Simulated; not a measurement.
# C: a stacking-fault curve, part 2 of 2

Aim: for C, slide the crystal rigidly across a (1 1 1) plane.

DFT r2SCAN, scalar-relativistic, plane waves, PAW. The steps go on from the part before.

### Step 7. f = 0.667

Contents of input.yaml:

```yaml
crystal:
  lattice:
    - [1.7834, -1.7834, 0.0]
    - [1.7834, 0.0, -1.7834]
    - [9.51158556, 5.94460722, 5.94460722]
  atoms:
    - { symbol: C, position: [0.48607986, 0.48607986, 0.2708666667] }
    - { symbol: C, position: [-0.06947014, -0.06947014, 0.1042] }
    - { symbol: C, position: [0.04162986, 0.04162986, 0.4375333333] }
    - { symbol: C, position: [0.15272986, 0.15272986, 0.7708666667] }
    - { symbol: C, position: [0.59717986, 0.59717986, 0.6042] }
    - { symbol: C, position: [-0.29172014, -0.29172014, 0.9375333333] }
    - { symbol: C, position: [0.40274236, 0.40274236, 0.3958666667] }
    - { symbol: C, position: [0.84719236, 0.84719236, 0.2292] }
    - { symbol: C, position: [-0.04170764, -0.04170764, 0.5625333333] }
    - { symbol: C, position: [0.06939236, 0.06939236, 0.8958666667] }
    - { symbol: C, position: [-0.48615764, -0.48615764, 0.7292] }
    - { symbol: C, position: [0.29164236, 0.29164236, 0.0625333333] }
basis:
  ecutwfc: 500
kpoints:
  mp_grid: { grid: [10, 10, 2] }
hamiltonian:
  xc: r2scan
scf:
  occupations: { method: gaussian, width: 0.05 }
output:
  forces: true
  stress: true
  eigenvalues: true
```

The run is started by

```console
dft run input.yaml --threads 2 --pin off --max-ram 5120MiB --backend cpu --events-out ev --progress --plain --runs-dir out
```

The program printed (excerpt; [...] marks lines left out):

```text
Warning: RAYON_NUM_THREADS=2 ignored (pool sized by the plan → 2); use --threads N
[...]
Pseudopotentials: kind: paw
Pseudopotential: C, paw, valence charge 4, recommended cutoff 500 eV (meta_gga), C.paw
Functional definition: r2SCAN
[...]
Crystal: 12 atoms, lattice volume = 68.066 Å³
Basis set: ecut = 500 eV, 1737 PW (Γ), exchange–correlation on 80×80×384 points (64 copies of the dense FFT grid, shifted against one another)
[...]
  atom   5  C     -0.08289497    -0.07852472    -0.07852472
  atom   6  C     -2.18519970    -2.18509476    -2.18509476
  atom   7  C      0.08289497     0.07852472     0.07852472
  atom   8  C      0.22554996     0.22236513     0.22236513
[...]
--- Stress (GPa, compression-positive) ---
       -1.263440       9.311024       9.311024
        9.311024      -1.242402       9.386668
        9.311024       9.386668      -1.242402
  P = ⅓ Tr σ = -1.2494 GPa (-12.494 kbar)
--- Band table (eV; the first three rows and the last of 62) ---
[...]
```

Wall time 5.1 s (2 threads of Intel Xeon 6975P-C (Granite Rapids), shared host); peak memory 0.59 GiB.

### Step 8. f = 0.833

Contents of input.yaml:

```yaml
crystal:
  lattice:
    - [1.7834, -1.7834, 0.0]
    - [1.7834, 0.0, -1.7834]
    - [10.10581444, 5.64749278, 5.64749278]
  atoms:
    - { symbol: C, position: [0.4409534733, 0.4409534733, 0.2708666667] }
    - { symbol: C, position: [-0.08682986, -0.08682986, 0.1042] }
    - { symbol: C, position: [-0.0312631933, -0.0312631933, 0.4375333333] }
    - { symbol: C, position: [0.0243034733, 0.0243034733, 0.7708666667] }
    - { symbol: C, position: [0.49652014, 0.49652014, 0.6042] }
    - { symbol: C, position: [-0.4479131933, -0.4479131933, 0.9375333333] }
    - { symbol: C, position: [0.3367909733, 0.3367909733, 0.3958666667] }
    - { symbol: C, position: [0.80900764, 0.80900764, 0.2292] }
    - { symbol: C, position: [-0.1354256933, -0.1354256933, 0.5625333333] }
    - { symbol: C, position: [-0.0798590267, -0.0798590267, 0.8958666667] }
    - { symbol: C, position: [-0.60764236, -0.60764236, 0.7292] }
    - { symbol: C, position: [0.2812243067, 0.2812243067, 0.0625333333] }
basis:
  ecutwfc: 500
kpoints:
  mp_grid: { grid: [10, 10, 2] }
hamiltonian:
  xc: r2scan
scf:
  occupations: { method: gaussian, width: 0.05 }
output:
  forces: true
  stress: true
  eigenvalues: true
```

The run is started by

```console
dft run input.yaml --threads 2 --pin off --max-ram 5120MiB --backend cpu --events-out ev --progress --plain --runs-dir out
```

The program printed (excerpt; [...] marks lines left out):

```text
[...]
SCF converged after 8 iterations
Free energy (F): -3016.633893 eV
[...]
E sigma→0 (E₀):  -3016.633893 eV
Fermi energy:    14.192115 eV
[...]
--- Forces (eV/Å), atoms counted from 1 ---
  atom   1  C     -0.02417687     0.01138282     0.01138282
  atom   2  C     -0.20743639     0.37404828     0.37404828
  atom   3  C     -0.00842569     0.00198260     0.00198260
[...]
  atom   5  C     -0.04745179     0.01530258     0.01530258
  atom   6  C     -4.50190893     1.52493072     1.52493072
  atom   7  C      0.04745179    -0.01530258    -0.01530258
  atom   8  C      0.44312895    -0.08152092    -0.08152092
[...]
--- Stress (GPa, compression-positive) ---
       14.886004      10.268762      10.268762
       10.268758      -9.916217     -10.815462
       10.268758     -10.815462      -9.916217
  P = ⅓ Tr σ = -1.6488 GPa (-16.488 kbar)
--- Band table (eV; the first three rows and the last of 62) ---
[...]
```

Run time: 4.9 s. Hardware: 2 threads of Intel Xeon 6975P-C (Granite Rapids), shared host; peak memory 0.58 GiB.

### Step 9. Point f = 0.083

Contents of input.yaml:

```yaml
crystal:
  lattice:
    - [1.7834, -1.7834, 0.0]
    - [1.7834, 0.0, -1.7834]
    - [7.43071444, 6.98504278, 6.98504278]
  atoms:
    - { symbol: C, position: [0.6441034733, 0.6441034733, 0.2708666667] }
    - { symbol: C, position: [-0.00867986, -0.00867986, 0.1042] }
    - { symbol: C, position: [0.2968868067, 0.2968868067, 0.4375333333] }
    - { symbol: C, position: [0.6024534733, 0.6024534733, 0.7708666667] }
    - { symbol: C, position: [0.94967014, 0.94967014, 0.6042] }
    - { symbol: C, position: [0.2552368067, 0.2552368067, 0.9375333333] }
    - { symbol: C, position: [0.6336909733, 0.6336909733, 0.3958666667] }
    - { symbol: C, position: [0.98090764, 0.98090764, 0.2292] }
    - { symbol: C, position: [0.2864743067, 0.2864743067, 0.5625333333] }
    - { symbol: C, position: [0.5920409733, 0.5920409733, 0.8958666667] }
    - { symbol: C, position: [-0.06074236, -0.06074236, 0.7292] }
    - { symbol: C, position: [0.3281243067, 0.3281243067, 0.0625333333] }
basis:
  ecutwfc: 500
kpoints:
  mp_grid: { grid: [10, 10, 2] }
hamiltonian:
  xc: r2scan
scf:
  occupations: { method: gaussian, width: 0.05 }
output:
  forces: true
  stress: true
  eigenvalues: true
```

The run is started by

```console
dft run input.yaml --threads 2 --pin off --max-ram 5120MiB --backend cpu --events-out ev --progress --plain --runs-dir out
```

The program printed (excerpt; [...] marks lines left out):

```text
[...]
SCF converged after 8 iterations
Free energy (F): -3018.078825 eV
[...]
E sigma→0 (E₀):  -3018.078825 eV
Fermi energy:    15.570694 eV
[...]
--- Forces (eV/Å), atoms counted from 1 ---
  atom   1  C      0.00504563    -0.00473361    -0.00473361
  atom   2  C      0.00816142     0.11264106     0.11264106
  atom   3  C      0.00334835    -0.00244230    -0.00244230
[...]
  atom   5  C      0.02482638    -0.01583559    -0.01583559
  atom   6  C      2.20590379    -1.20816688    -1.20816688
  atom   7  C     -0.02482638     0.01583559     0.01583559
  atom   8  C     -0.23603821     0.17279453     0.17279453
[...]
--- Stress (GPa, compression-positive) ---
      -17.575735      -2.582678      -2.582678
       -2.582678       5.301615       8.199403
       -2.582678       8.199403       5.301615
  P = ⅓ Tr σ = -2.3242 GPa (-23.242 kbar)
--- Band table (eV; the first three rows and the last of 62) ---
[...]
```

Wall time 4.7 s (2 threads of Intel Xeon 6975P-C (Granite Rapids), shared host); peak memory 0.59 GiB.

### Step 10. At f = 0.250

Contents of input.yaml:

```yaml
crystal:
  lattice:
    - [1.7834, -1.7834, 0.0]
    - [1.7834, 0.0, -1.7834]
    - [8.0253, 6.68775, 6.68775]
  atoms:
    - { symbol: C, position: [0.59895, 0.59895, 0.2708666667] }
    - { symbol: C, position: [-0.02605, -0.02605, 0.1042] }
    - { symbol: C, position: [0.22395, 0.22395, 0.4375333333] }
    - { symbol: C, position: [0.47395, 0.47395, 0.7708666667] }
    - { symbol: C, position: [0.84895, 0.84895, 0.6042] }
    - { symbol: C, position: [0.09895, 0.09895, 0.9375333333] }
    - { symbol: C, position: [0.5677, 0.5677, 0.3958666667] }
    - { symbol: C, position: [0.9427, 0.9427, 0.2292] }
    - { symbol: C, position: [0.1927, 0.1927, 0.5625333333] }
    - { symbol: C, position: [0.4427, 0.4427, 0.8958666667] }
    - { symbol: C, position: [-0.1823, -0.1823, 0.7292] }
    - { symbol: C, position: [0.3177, 0.3177, 0.0625333333] }
basis:
  ecutwfc: 500
kpoints:
  mp_grid: { grid: [10, 10, 2] }
hamiltonian:
  xc: r2scan
scf:
  occupations: { method: gaussian, width: 0.05 }
output:
  forces: true
  stress: true
  eigenvalues: true
```

The run is started by

```console
dft run input.yaml --threads 2 --pin off --max-ram 5120MiB --backend cpu --events-out ev --progress --plain --runs-dir out
```

The program printed (excerpt; [...] marks lines left out):

```text
[...]
SCF converged after 9 iterations
Free energy (F): -3014.002980 eV
[...]
E sigma→0 (E₀):  -3014.002980 eV
Fermi energy:    14.477567 eV
[...]
--- Forces (eV/Å), atoms counted from 1 ---
  atom   1  C     -0.01042512    -0.01853992    -0.01853992
  atom   2  C     -0.09709279     0.49628980     0.49628980
  atom   3  C      0.00716776    -0.00831904    -0.00831904
  atom   4  C      0.28319530    -0.64960944    -0.64960944
  atom   5  C      0.05444019    -0.04901644    -0.04901644
  atom   6  C      2.12745706    -4.30405574    -4.30405574
  atom   7  C     -0.05444019     0.04901644     0.04901644
  atom   8  C     -0.28319530     0.64960944     0.64960944
[...]
--- Stress (GPa, compression-positive) ---
      -32.973429       3.279656       3.279656
        3.279660      20.362712      22.919673
        3.279660      22.919673      20.362712
  P = ⅓ Tr σ = 2.5840 GPa (25.840 kbar)
--- Band table (eV; the first three rows and the last of 62) ---
[...]
```

Run time: 5.1 s. Hardware: 2 threads of Intel Xeon 6975P-C (Granite Rapids), shared host; peak memory 0.59 GiB.

### Step 11. At f = 0.417

Contents of input.yaml:

```yaml
crystal:
  lattice:
    - [1.7834, -1.7834, 0.0]
    - [1.7834, 0.0, -1.7834]
    - [8.61988556, 6.39045722, 6.39045722]
  atoms:
    - { symbol: C, position: [0.5537965267, 0.5537965267, 0.2708666667] }
    - { symbol: C, position: [-0.04342014, -0.04342014, 0.1042] }
    - { symbol: C, position: [0.1510131933, 0.1510131933, 0.4375333333] }
    - { symbol: C, position: [0.3454465267, 0.3454465267, 0.7708666667] }
    - { symbol: C, position: [0.74822986, 0.74822986, 0.6042] }
    - { symbol: C, position: [-0.0573368067, -0.0573368067, 0.9375333333] }
    - { symbol: C, position: [0.5017090267, 0.5017090267, 0.3958666667] }
    - { symbol: C, position: [0.90449236, 0.90449236, 0.2292] }
    - { symbol: C, position: [0.0989256933, 0.0989256933, 0.5625333333] }
    - { symbol: C, position: [0.2933590267, 0.2933590267, 0.8958666667] }
    - { symbol: C, position: [-0.30385764, -0.30385764, 0.7292] }
    - { symbol: C, position: [0.3072756933, 0.3072756933, 0.0625333333] }
basis:
  ecutwfc: 500
kpoints:
  mp_grid: { grid: [10, 10, 2] }
hamiltonian:
  xc: r2scan
scf:
  occupations: { method: gaussian, width: 0.05 }
output:
  forces: true
  stress: true
  eigenvalues: true
```

The run is started by

```console
dft run input.yaml --threads 2 --pin off --max-ram 5120MiB --backend cpu --events-out ev --progress --plain --runs-dir out
```

The program printed (excerpt; [...] marks lines left out):

```text
[...]
SCF converged after 10 iterations
Free energy (F): -3013.414009 eV
[...]
E sigma→0 (E₀):  -3013.413393 eV
Entropy (-TS):   -0.001232 eV (-0.103 meV/atom)
Fermi energy:    13.920964 eV
[...]
--- Forces (eV/Å), atoms counted from 1 ---
  atom   1  C     -0.05570657    -0.08830756    -0.08830756
  atom   2  C      0.89183720    -0.19232687    -0.19232687
  atom   3  C     -0.05186425    -0.04799637    -0.04799637
[...]
  atom   5  C     -0.09908291    -0.04634350    -0.04634350
  atom   6  C     -4.24511466    -1.89434896    -1.89434896
  atom   7  C      0.09908291     0.04634350     0.04634350
  atom   8  C      0.97057434     0.22189789     0.22189789
[...]
--- Stress (GPa, compression-positive) ---
       27.484680      15.318927      15.318927
       15.318926      -8.742283       4.140976
       15.318926       4.140976      -8.742283
  P = ⅓ Tr σ = 3.3334 GPa (33.334 kbar)
--- Band table (eV; the first three rows and the last of 62) ---
[...]
```

Run time: 5.7 s. Hardware: 2 threads of Intel Xeon 6975P-C (Granite Rapids), shared host; peak memory 0.6 GiB.

### Step 12. f = 0.583

Contents of input.yaml:

```yaml
crystal:
  lattice:
    - [1.7834, -1.7834, 0.0]
    - [1.7834, 0.0, -1.7834]
    - [9.21411444, 6.09334278, 6.09334278]
  atoms:
    - { symbol: C, position: [0.50867014, 0.50867014, 0.2708666667] }
    - { symbol: C, position: [-0.06077986, -0.06077986, 0.1042] }
    - { symbol: C, position: [0.07812014, 0.07812014, 0.4375333333] }
    - { symbol: C, position: [0.21702014, 0.21702014, 0.7708666667] }
    - { symbol: C, position: [0.64757014, 0.64757014, 0.6042] }
    - { symbol: C, position: [-0.21352986, -0.21352986, 0.9375333333] }
    - { symbol: C, position: [0.43575764, 0.43575764, 0.3958666667] }
    - { symbol: C, position: [0.86630764, 0.86630764, 0.2292] }
    - { symbol: C, position: [0.00520764, 0.00520764, 0.5625333333] }
    - { symbol: C, position: [0.14410764, 0.14410764, 0.8958666667] }
    - { symbol: C, position: [-0.42534236, -0.42534236, 0.7292] }
    - { symbol: C, position: [0.29685764, 0.29685764, 0.0625333333] }
basis:
  ecutwfc: 500
kpoints:
  mp_grid: { grid: [10, 10, 2] }
hamiltonian:
  xc: r2scan
scf:
  occupations: { method: gaussian, width: 0.05 }
output:
  forces: true
  stress: true
  eigenvalues: true
```

The run is started by

```console
dft run input.yaml --threads 2 --pin off --max-ram 5120MiB --backend cpu --events-out ev --progress --plain --runs-dir out
```

The program printed (excerpt; [...] marks lines left out):

```text
[...]
SCF converged after 8 iterations
Free energy (F): -3014.697525 eV
[...]
E sigma→0 (E₀):  -3014.697286 eV
Entropy (-TS):   -0.000478 eV (-0.040 meV/atom)
Fermi energy:    13.671871 eV
[...]
--- Forces (eV/Å), atoms counted from 1 ---
  atom   1  C     -0.01052143    -0.04918671    -0.04918671
  atom   2  C      0.75563796    -0.11173804    -0.11173804
  atom   3  C     -0.04042862    -0.04072955    -0.04072955
[...]
  atom   5  C     -0.05850779    -0.04924994    -0.04924994
  atom   6  C     -1.23156457    -2.30636061    -2.30636061
  atom   7  C      0.05850779     0.04924994     0.04924994
  atom   8  C      0.34560461     0.15303683     0.15303683
[...]
--- Stress (GPa, compression-positive) ---
        4.569308       8.970553       8.970553
        8.970547      -3.721732       8.810474
        8.970547       8.810474      -3.721732
  P = ⅓ Tr σ = -0.9581 GPa (-9.581 kbar)
--- Band table (eV; the first three rows and the last of 62) ---
[...]
```

Wall time 4.8 s (2 threads of Intel Xeon 6975P-C (Granite Rapids), shared host); peak memory 0.59 GiB.

### Step 13. At f = 0.750

Contents of input.yaml:

```yaml
crystal:
  lattice:
    - [1.7834, -1.7834, 0.0]
    - [1.7834, 0.0, -1.7834]
    - [9.8087, 5.79605, 5.79605]
  atoms:
    - { symbol: C, position: [0.4635166667, 0.4635166667, 0.2708666667] }
    - { symbol: C, position: [-0.07815, -0.07815, 0.1042] }
    - { symbol: C, position: [0.0051833333, 0.0051833333, 0.4375333333] }
    - { symbol: C, position: [0.0885166667, 0.0885166667, 0.7708666667] }
    - { symbol: C, position: [0.54685, 0.54685, 0.6042] }
    - { symbol: C, position: [-0.3698166667, -0.3698166667, 0.9375333333] }
    - { symbol: C, position: [0.3697666667, 0.3697666667, 0.3958666667] }
    - { symbol: C, position: [0.8281, 0.8281, 0.2292] }
    - { symbol: C, position: [-0.0885666667, -0.0885666667, 0.5625333333] }
    - { symbol: C, position: [-0.0052333333, -0.0052333333, 0.8958666667] }
    - { symbol: C, position: [-0.5469, -0.5469, 0.7292] }
    - { symbol: C, position: [0.2864333333, 0.2864333333, 0.0625333333] }
basis:
  ecutwfc: 500
kpoints:
  mp_grid: { grid: [10, 10, 2] }
hamiltonian:
  xc: r2scan
scf:
  occupations: { method: gaussian, width: 0.05 }
output:
  forces: true
  stress: true
  eigenvalues: true
```

The run is started by

```console
dft run input.yaml --threads 2 --pin off --max-ram 5120MiB --backend cpu --events-out ev --progress --plain --runs-dir out
```

The program printed (excerpt; [...] marks lines left out):

```text
[...]
SCF converged after 8 iterations
Free energy (F): -3015.022051 eV
[...]
E sigma→0 (E₀):  -3015.021531 eV
Entropy (-TS):   -0.001039 eV (-0.087 meV/atom)
Fermi energy:    13.424607 eV
[...]
--- Forces (eV/Å), atoms counted from 1 ---
  atom   1  C     -0.10825650    -0.05549482    -0.05549482
  atom   2  C     -0.29785869     0.38221961     0.38221961
  atom   3  C     -0.07505551    -0.05963440    -0.05963440
[...]
  atom   5  C     -0.09573162    -0.06563390    -0.06563390
  atom   6  C     -4.25747856    -0.40606488    -0.40606488
  atom   7  C      0.09573162     0.06563390     0.06563390
  atom   8  C      0.33305913     0.18765811     0.18765811
[...]
--- Stress (GPa, compression-positive) ---
        4.869339      11.574379      11.574379
       11.574379      -3.868496       0.427789
       11.574379       0.427789      -3.868496
  P = ⅓ Tr σ = -0.9559 GPa (-9.559 kbar)
--- Band table (eV; the first three rows and the last of 62) ---
[...]
```

It took 4.8 s on 2 threads of Intel Xeon 6975P-C (Granite Rapids), shared host; peak memory 0.59 GiB.

### Step 14. At f = 0.917

Contents of input.yaml:

```yaml
crystal:
  lattice:
    - [1.7834, -1.7834, 0.0]
    - [1.7834, 0.0, -1.7834]
    - [10.40328556, 5.49875722, 5.49875722]
  atoms:
    - { symbol: C, position: [0.4183631933, 0.4183631933, 0.2708666667] }
    - { symbol: C, position: [-0.09552014, -0.09552014, 0.1042] }
    - { symbol: C, position: [-0.0677534733, -0.0677534733, 0.4375333333] }
    - { symbol: C, position: [-0.0399868067, -0.0399868067, 0.7708666667] }
    - { symbol: C, position: [0.44612986, 0.44612986, 0.6042] }
    - { symbol: C, position: [-0.5261034733, -0.5261034733, 0.9375333333] }
    - { symbol: C, position: [0.3037756933, 0.3037756933, 0.3958666667] }
    - { symbol: C, position: [0.78989236, 0.78989236, 0.2292] }
    - { symbol: C, position: [-0.1823409733, -0.1823409733, 0.5625333333] }
    - { symbol: C, position: [-0.1545743067, -0.1545743067, 0.8958666667] }
    - { symbol: C, position: [-0.66845764, -0.66845764, 0.7292] }
    - { symbol: C, position: [0.2760090267, 0.2760090267, 0.0625333333] }
basis:
  ecutwfc: 500
kpoints:
  mp_grid: { grid: [10, 10, 2] }
hamiltonian:
  xc: r2scan
scf:
  occupations: { method: gaussian, width: 0.05 }
output:
  forces: true
  stress: true
  eigenvalues: true
```

The run is started by

```console
dft run input.yaml --threads 2 --pin off --max-ram 5120MiB --backend cpu --events-out ev --progress --plain --runs-dir out
```

The program printed (excerpt; [...] marks lines left out):

```text
Warning: RAYON_NUM_THREADS=2 ignored (pool sized by the plan → 2); use --threads N
[...]
[... 3 set-up lines as earlier in the session ...]
[...]
Crystal: 12 atoms, lattice volume = 68.066 Å³
Basis set: ecut = 500 eV, 1729 PW (Γ), exchange–correlation on 80×80×384 points (64 copies of the dense FFT grid, shifted against one another)
[...]
  atom   5  C     -0.02652175     0.01043736     0.01043736
  atom   6  C     -2.33451683     1.11765027     1.11765027
  atom   7  C      0.02652175    -0.01043736    -0.01043736
  atom   8  C      0.26537736    -0.08975988    -0.08975988
[...]
--- Stress (GPa, compression-positive) ---
        8.996820       4.683053       4.683053
        4.683051      -8.108645      -7.078622
        4.683051      -7.078622      -8.108645
  P = ⅓ Tr σ = -2.4068 GPa (-24.068 kbar)
--- Band table (eV; the first three rows and the last of 62) ---
[...]
```

It took 4.6 s on 2 threads of Intel Xeon 6975P-C (Granite Rapids), shared host; peak memory 0.59 GiB.

### Step 15. All points together

Collected from the runs (energy zero: the undisturbed cell):

| f | γ (mJ/m²) | shear traction (GPa) | gap on the mesh (eV) |
| --- | --- | --- | --- |
| 0.000 | 0 | 0.0 | 4.40 |
| 0.083 | 1708 | 94.1 | 3.79 |
| 0.167 | 6679 | 172.7 | 2.69 |
| 0.250 | 13562 | 191.6 | 0.80 |
| 0.333 | 18564 | 0.2 | 0.00 |
| 0.417 | 15275 | -101.8 | 0.00 |
| 0.500 | 12418 | -50.8 | 0.00 |
| 0.583 | 11542 | -0.9 | 0.00 |
| 0.667 | 11779 | 0.1 | 0.00 |
| 0.750 | 10598 | -78.0 | 0.00 |
| 0.833 | 5910 | -142.6 | 0.90 |
| 0.917 | 1604 | -85.7 | 3.40 |

Where the gap reads zero, the mesh chosen for the insulator is on the coarse side.

### Step 16. What came out

The summary covers parts 1 to 2.

| quantity | value |
| --- | --- |
| highest fault energy sampled | 18564 mJ/m² at f = 0.333 |
| largest shear traction sampled | 191.6 GPa |

**Reading.** Of the points run, the one at f = 0.333 is highest, 18564 mJ/m². A dip at f = 0.583 (11542 mJ/m²) marks a possible metastable fault. Nothing is relaxed, so these energies are upper bounds; letting the layers move apart would lower them. The gap on the mesh, 4.40 eV at the start, reads zero at f = 0.333.
